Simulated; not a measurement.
# C4H8O3: single points with varied inputs, part 2 of 2

Gaussian basis; the settings change from run to run.

**7. B97M-V/def2-TZVPD**

Options: atoms shaken by 0.03 Å, the search for lower states set to off.

Input file in.yaml:

```yaml
crystal:
  periodic: [false, false, false]
  atoms:
    - {symbol: C, position_ang: [0.433452, -1.449851, 1.810051]}
    - {symbol: O, position_ang: [-0.165120, -1.220781, 0.515988]}
    - {symbol: C, position_ang: [0.615425, -0.448656, -0.363479]}
    - {symbol: O, position_ang: [0.814970, 0.802779, 0.016862]}
    - {symbol: C, position_ang: [-0.339190, 1.554652, -0.448749]}
    - {symbol: C, position_ang: [-0.928923, 0.704526, -1.496712]}
    - {symbol: O, position_ang: [-0.087312, -0.369344, -1.588160]}
    - {symbol: H, position_ang: [-0.229659, -2.045896, 2.272618]}
    - {symbol: H, position_ang: [1.404348, -2.002390, 1.531041]}
    - {symbol: H, position_ang: [0.653380, -0.492533, 2.280466]}
    - {symbol: H, position_ang: [1.569328, -0.989299, -0.481747]}
    - {symbol: H, position_ang: [0.102084, 2.566105, -0.826812]}
    - {symbol: H, position_ang: [-0.968585, 1.754701, 0.406712]}
    - {symbol: H, position_ang: [-0.926983, 1.176336, -2.446780]}
    - {symbol: H, position_ang: [-1.951924, 0.396226, -1.252712]}
basis:
  gaussian: {orbitals: def2-TZVPD}
hamiltonian: {xc: {name: B97M-V}}
scf: {lower_state_search: off}
output: {forces: true}
```

The run is started by

```sh
$ dft run in.yaml --threads 2 --pin off --events-out ev --progress --plain --max-ram 22528MiB --backend cuda --devices 0, --max-vram 18GiB
```

The log of the run:

```text
Functional definition: B97M-V
  name "B97M-V"
  cite "Mardirossian & Head-Gordon, J. Chem. Phys. 142, 074111 (2015) doi:10.1063/1.4907719"
  cite "Becke, J. Chem. Phys. 107, 8554 (1997) doi:10.1063/1.475007"
  cite "Vydrov & Van Voorhis, J. Chem. Phys. 133, 244103 (2010) doi:10.1063/1.3521275"
  # Of w^i u^j: cxij and so on, Table III.
  parameter cx00 = 1.000
  parameter cx01 = 1.308
  parameter cx02 = 1.901
  parameter cx10 = 0.416
  parameter cx11 = 3.070
  parameter css00 = 1.000
  parameter css02 = -1.855
  parameter css10 = -5.668
  parameter css32 = -20.497
  parameter css42 = -20.364
  parameter cos00 = 1.000
  parameter cos01 = 1.573
  parameter cos03 = -6.298
  parameter cos10 = 2.535
  parameter cos32 = -6.427
  parameter b = 6.0
  parameter c = 0.01
  gx(w, u) = cx00 + cx01*u + cx02*u^2 + (cx10 + cx11*u)*w
  gss(w, u) = css00 + css02*u^2 + css10*w + (css32*w^3 + css42*w^4)*u^2
  gos(w, u) = cos00 + cos01*u + cos03*u^3 + cos10*w + cos32*w^3*u^2
  exchange = spin_sum(e_x_unif_s*gx(b97_w, b97_u_x))
  correlation = spin_sum(e_c_pw_mod_same_spin*gss(b97_w, b97_u_same))
      + integral(e_c_pw_mod_opposite_spin*gos(b97_w_opposite, b97_u_opposite)) + vv10(b, c)
these checks for a lower state are left out or cut short: stability, starts, cluster_reference, orbital_swaps, neighbouring_geometries, increment
1656 factors; their error is unknown
mean field evaluation 1: about -10410.7084 eV, gradient 6.9e1 eV
mean field evaluation 2: about -10399.2436 eV, gradient 1.0e2 eV
mean field evaluation 4: about -10420.5561 eV, gradient 6.7e0 eV
mean field evaluation 8: about -10420.6501 eV, gradient 3.1e-1 eV
mean field evaluation 16: about -10420.5787 eV, gradient 3.8e-3 eV
mean field -10420.57869678 eV, -382.9492037847 hartree, gradient 8.2e-6 eV, S^2 0.000000; 0 other end points of the search recorded, 0 dependent functions left out
the calculation of the forces begins
reference -10420.57877671 eV, -382.9492067220 hartree; 28, 28 occupied and 312, 312 virtual orbitals, 1656 factors
Total energy: -10420.57877671 eV, -382.9492067220 hartree
Atom 0 at     0.433452    -1.449851     1.810051 Å, force     3.466963     1.434557    -4.030357 eV/Å
Atom 1 at    -0.165120    -1.220781     0.515988 Å, force    -0.708734     0.518954     0.181636 eV/Å
Atom 2 at     0.615425    -0.448656    -0.363479 Å, force    -0.272348    -2.386315    -0.848532 eV/Å
Atom 3 at     0.814970     0.802779     0.016862 Å, force    -0.021114     1.973156     0.693807 eV/Å
Atom 4 at    -0.339190     1.554652    -0.448749 Å, force     2.080305     2.833704     0.814764 eV/Å
Atom 5 at    -0.928923     0.704526    -1.496712 Å, force    -1.476745     0.086962    -0.169968 eV/Å
Atom 6 at    -0.087312    -0.369344    -1.588160 Å, force     1.500314    -2.196235     0.389436 eV/Å
Atom 7 at    -0.229659    -2.045896     2.272618 Å, force    -1.921639    -1.859058     1.957379 eV/Å
Atom 8 at     1.404348    -2.002390     1.531041 Å, force    -1.120721     0.667138     1.188852 eV/Å
Atom 9 at     0.653380    -0.492533     2.280466 Å, force    -0.039901    -0.296435     0.313036 eV/Å
Atom 10 at     1.569328    -0.989299    -0.481747 Å, force    -0.152177     0.406750    -0.302148 eV/Å
Atom 11 at     0.102084     2.566105    -0.826812 Å, force    -0.937596    -1.795440     0.653782 eV/Å
Atom 12 at    -0.968585     1.754701     0.406712 Å, force    -0.260223     0.068325    -0.002908 eV/Å
Atom 13 at    -0.926983     1.176336    -2.446780 Å, force    -0.228070     0.499578    -0.835966 eV/Å
Atom 14 at    -1.951924     0.396226    -1.252712 Å, force     0.091686     0.044357    -0.002815 eV/Å
Dipole moment:    -0.085716     0.252594     0.194275 e Å
Checks for a lower state left out: stability, starts, cluster_reference, orbital_swaps, neighbouring_geometries, increment
```

Wall time 5.5 s (1 × H100 (card shared with other runs) with 2 threads of AMD EPYC 7R13, shared host); peak host memory 0.93 GiB.

Largest force 5.507 eV/Å, dipole 1.59 D.

**8. RPBE/STO-3G**

Options: charge -1, multiplicity 2, high accuracy.

Input file in.yaml:

```yaml
crystal:
  periodic: [false, false, false]
  atoms:
    - {symbol: C, position_ang: [0.466009, -1.427494, 1.735019]}
    - {symbol: O, position_ang: [-0.169650, -1.204268, 0.498149]}
    - {symbol: C, position_ang: [0.611447, -0.476472, -0.394228]}
    - {symbol: O, position_ang: [0.813469, 0.833617, 0.037234]}
    - {symbol: C, position_ang: [-0.309130, 1.581776, -0.406531]}
    - {symbol: C, position_ang: [-0.942461, 0.699076, -1.492646]}
    - {symbol: O, position_ang: [-0.056655, -0.406013, -1.594335]}
    - {symbol: H, position_ang: [-0.198704, -2.055788, 2.326337]}
    - {symbol: H, position_ang: [1.421771, -1.951093, 1.599985]}
    - {symbol: H, position_ang: [0.651459, -0.489783, 2.267894]}
    - {symbol: H, position_ang: [1.591117, -0.949354, -0.531370]}
    - {symbol: H, position_ang: [0.053881, 2.537415, -0.787962]}
    - {symbol: H, position_ang: [-1.001270, 1.765918, 0.419557]}
    - {symbol: H, position_ang: [-0.989166, 1.182115, -2.469071]}
    - {symbol: H, position_ang: [-1.942106, 0.360349, -1.208041]}
basis:
  gaussian: {orbitals: STO-3G}
total_charge: -1
magnetization: {spin_polarized: true, initial_magnetization: 1}
hamiltonian: {xc: {name: RPBE}}
accuracy: high
output: {forces: true}
```

The run is started by

```sh
$ dft run in.yaml --threads 2 --pin off --events-out ev --progress --plain --max-ram 22528MiB --backend cpu
```

The log of the run, cut to the lines that bear on the results:

```text
Functional definition: RPBE
  name "RPBE"
  cite "Hammer, Hansen & Nørskov, Phys. Rev. B 59, 7413 (1999) doi:10.1103/PhysRevB.59.7413"
  cite "Perdew, Burke & Ernzerhof, Phys. Rev. Lett. 77, 3865 (1996) doi:10.1103/PhysRevLett.77.3865"
[...]
1013 factors; integrals over basis functions are off by at most 1.9e-9 eV
[...]
mean field -10272.90050866 eV, -377.5221304711 hartree, gradient 3.7e-8 eV, S^2 0.751163; 5 other end points of the search recorded, 0 dependent functions left out
[...]
reference -10272.90051133 eV, -377.5221305693 hartree; 29, 28 occupied and 14, 15 virtual orbitals, 1013 factors
Total energy: -10272.90051133 eV, -377.5221305693 hartree
Atom 0 at     0.466009    -1.427494     1.735019 Å, force     1.637004    -0.965251     5.524798 eV/Å
Atom 1 at    -0.169650    -1.204268     0.498149 Å, force    -4.669146    -1.593900    -2.449286 eV/Å
[...]
Atom 5 at    -0.942461     0.699076    -1.492646 Å, force    -6.556865     9.330277    -0.006813 eV/Å
Atom 6 at    -0.056655    -0.406013    -1.594335 Å, force     3.803732    -6.876123    -4.474734 eV/Å
Atom 7 at    -0.198704    -2.055788     2.326337 Å, force    -0.403521    -0.566375     0.877287 eV/Å
Atom 8 at     1.421771    -1.951093     1.599985 Å, force     1.118052    -0.591996    -0.167614 eV/Å
Atom 9 at     0.651459    -0.489783     2.267894 Å, force     0.309585     0.880526     0.747910 eV/Å
Atom 10 at     1.591117    -0.949354    -0.531370 Å, force     2.399201    -0.427599     0.082260 eV/Å
Atom 11 at     0.053881     2.537415    -0.787962 Å, force     1.040400     1.562811    -0.878504 eV/Å
Atom 12 at    -1.001270     1.765918     0.419557 Å, force    -1.113038    -0.033859     1.534813 eV/Å
Atom 13 at    -0.989166     1.182115    -2.469071 Å, force     0.086503     0.121356    -1.234226 eV/Å
Atom 14 at    -1.942106     0.360349    -1.208041 Å, force    -1.181922    -0.846399     0.270909 eV/Å
Dipole moment:     0.105553    -0.008485     0.196066 e Å
```

It took 20 s on 2 threads of AMD EPYC 7R13, shared host.

Largest force 11.404 eV/Å, ⟨S²⟩ 0.751.

**9. wB97/def2-mTZVP**

This run has a grid of angular degree 23.

in.yaml, as its differences from that of step 8:

```diff
@@ -19,7 +19,3 @@
 basis:
-  gaussian: {orbitals: STO-3G}
-total_charge: -1
-magnetization: {spin_polarized: true, initial_magnetization: 1}
-hamiltonian: {xc: {name: RPBE}}
-accuracy: high
-output: {forces: true}
+  gaussian: {orbitals: def2-mTZVP, final_grid: {core_spheres: 8, valence_spheres: 7, degree: 23}}
+hamiltonian: {xc: {name: wB97}}
```

Launched as before.

The log of the run, cut to the lines that bear on the results:

```text
Functional definition: wB97
  name "wB97"
  cite "Chai & Head-Gordon, J. Chem. Phys. 128, 084106 (2008) doi:10.1063/1.2834918"
  cite "Becke, J. Chem. Phys. 107, 8554 (1997) doi:10.1063/1.475007"
[...]
  # The coefficients of nought are those of the uniform gas.
[...]
      + integral(e_c_pw_opposite_spin*poly(b97_u_opposite, 1, cos1, cos2, cos3, cos4))
1544 factors; their error is unknown
573 factors; integrals over basis functions are off by at most 1.2e-5 eV
[...]
mean field -10420.66375448 eV, -382.9523295974 hartree, gradient 1.2e-5 eV, S^2 0.000000; 0 other end points of the search recorded, 0 dependent functions left out
reference -10420.66374506 eV, -382.9523292514 hartree; 28, 28 occupied and 144, 144 virtual orbitals, 1544 factors
Total energy: -10420.66374506 eV, -382.9523292514 hartree
```

Wall time 3.3 s (2 threads of AMD EPYC 7R13, shared host).

**10. BLYP/cc-pVTZ**

Options: D3(BJ) dispersion, high accuracy.

in.yaml, as its differences from that of step 9:

```diff
@@ -19,3 +19,5 @@
 basis:
-  gaussian: {orbitals: def2-mTZVP, final_grid: {core_spheres: 8, valence_spheres: 7, degree: 23}}
-hamiltonian: {xc: {name: wB97}}
+  gaussian: {orbitals: cc-pVTZ}
+hamiltonian: {xc: {name: BLYP}, dispersion: d3bj}
+accuracy: high
+output: {forces: true}
```

The run is started by

```sh
$ dft run in.yaml --threads 2 --pin off --events-out ev --progress --plain --max-ram 22528MiB --backend cuda --devices 0, --max-vram 18GiB
```

The log of the run, cut to the lines that bear on the results:

```text
Functional definition: BLYP
  name "BLYP"
  cite "Becke, Phys. Rev. A 38, 3098 (1988) doi:10.1103/PhysRevA.38.3098"
  cite "Lee, Yang & Parr, Phys. Rev. B 37, 785 (1988) doi:10.1103/PhysRevB.37.785"
[...]
6007 factors; integrals over basis functions are off by at most 1.9e-8 eV
[...]
mean field -10419.34039817 eV, -382.9036971502 hartree, gradient 4.4e-8 eV, S^2 0.000000; 0 other end points of the search recorded, 0 dependent functions left out
[...]
reference -10419.34046371 eV, -382.9036995588 hartree; 28, 28 occupied and 294, 294 virtual orbitals, 6007 factors
Total energy: -10419.95449382 eV, -382.9262647489 hartree
Atom 0 at     0.466009    -1.427494     1.735019 Å, force     0.208885    -0.153684     0.623837 eV/Å
Atom 1 at    -0.169650    -1.204268     0.498149 Å, force    -0.861568    -0.442106    -0.059151 eV/Å
[...]
Atom 5 at    -0.942461     0.699076    -1.492646 Å, force    -0.631630     0.382067    -0.263067 eV/Å
Atom 6 at    -0.056655    -0.406013    -1.594335 Å, force     0.084121    -0.674472    -0.956624 eV/Å
Atom 7 at    -0.198704    -2.055788     2.326337 Å, force    -0.080690    -0.089411     0.102921 eV/Å
Atom 8 at     1.421771    -1.951093     1.599985 Å, force     0.169873    -0.083164     0.009794 eV/Å
Atom 9 at     0.651459    -0.489783     2.267894 Å, force     0.046931     0.128900     0.109356 eV/Å
Atom 10 at     1.591117    -0.949354    -0.531370 Å, force     0.163590    -0.069149    -0.021096 eV/Å
Atom 11 at     0.053881     2.537415    -0.787962 Å, force     0.034274     0.151815    -0.042307 eV/Å
Atom 12 at    -1.001270     1.765918     0.419557 Å, force    -0.117657     0.055389     0.110823 eV/Å
Atom 13 at    -0.989166     1.182115    -2.469071 Å, force    -0.033668     0.068691    -0.140091 eV/Å
Atom 14 at    -1.942106     0.360349    -1.208041 Å, force    -0.168959    -0.022439     0.029664 eV/Å
Dipole moment:    -0.087309     0.206892     0.133979 e Å
```

Wall time 12 s (1 × H100 (card shared with other runs) with 2 threads of AMD EPYC 7R13, shared host); peak host memory 1.4 GiB.

Largest force 1.215 eV/Å, dipole 1.26 D.

**11. All runs side by side**

| level | charge | multiplicity | geometry | functions | energy (eV) | time |
| --- | --- | --- | --- | --- | --- | --- |
| wPBEh/6-31G | 0 | 1 | shaken | 79 | -10403.963 | 4.2 s |
| CAM-B3LYP/def2-SVPD | 0 | 1 | relaxed | 213 | -10407.757 | 9.5 s |
| LC-wPBE/6-31G | 0 | 3 | relaxed | 79 | -10399.864 | 11 s |
| revPBE0/aug-cc-pVDZ | 0 | 1 | scaled | 233 | -10414.652 | 6.5 s |
| SPW92/def2-TZVPD | 0 | 1 | scaled, point charge | 340 | -10336.303 | 3 s |
| B97M-V/def2-TZVPD | 0 | 1 | shaken | 340 | -10420.579 | 5.5 s |
| RPBE/STO-3G | -1 | 2 | relaxed | 43 | -10272.901 | 20 s |
| wB97/def2-mTZVP | 0 | 1 | relaxed | 172 | -10420.664 | 3.3 s |
| BLYP/cc-pVTZ | 0 | 1 | relaxed | 322 | -10419.954 | 12 s |

**12. Outcome**

What follows sums up all 2 parts.

| quantity | value |
| --- | --- |
| runs | 9 |
| quickest | SPW92/def2-TZVPD, 3 s |
| slowest | RPBE/STO-3G, 20 s |
| spread of total energies, same state and geometry | 12.9 eV |
| dipole, same state and geometry | 1.26 to 1.47 D |

What this shows: RPBE/STO-3G took 7 times as long as SPW92/def2-TZVPD. The jobs differ in tasks and options as well as level. The totals spread over 13 eV; they can't be compared across methods or bases. At the PBE0-D4/def2-TZVP geometry and in the same state, runs without warnings or point charges leave forces up to 1.22 eV/Å (BLYP/cc-pVTZ), against 5.5 eV/Å where the atoms were moved.
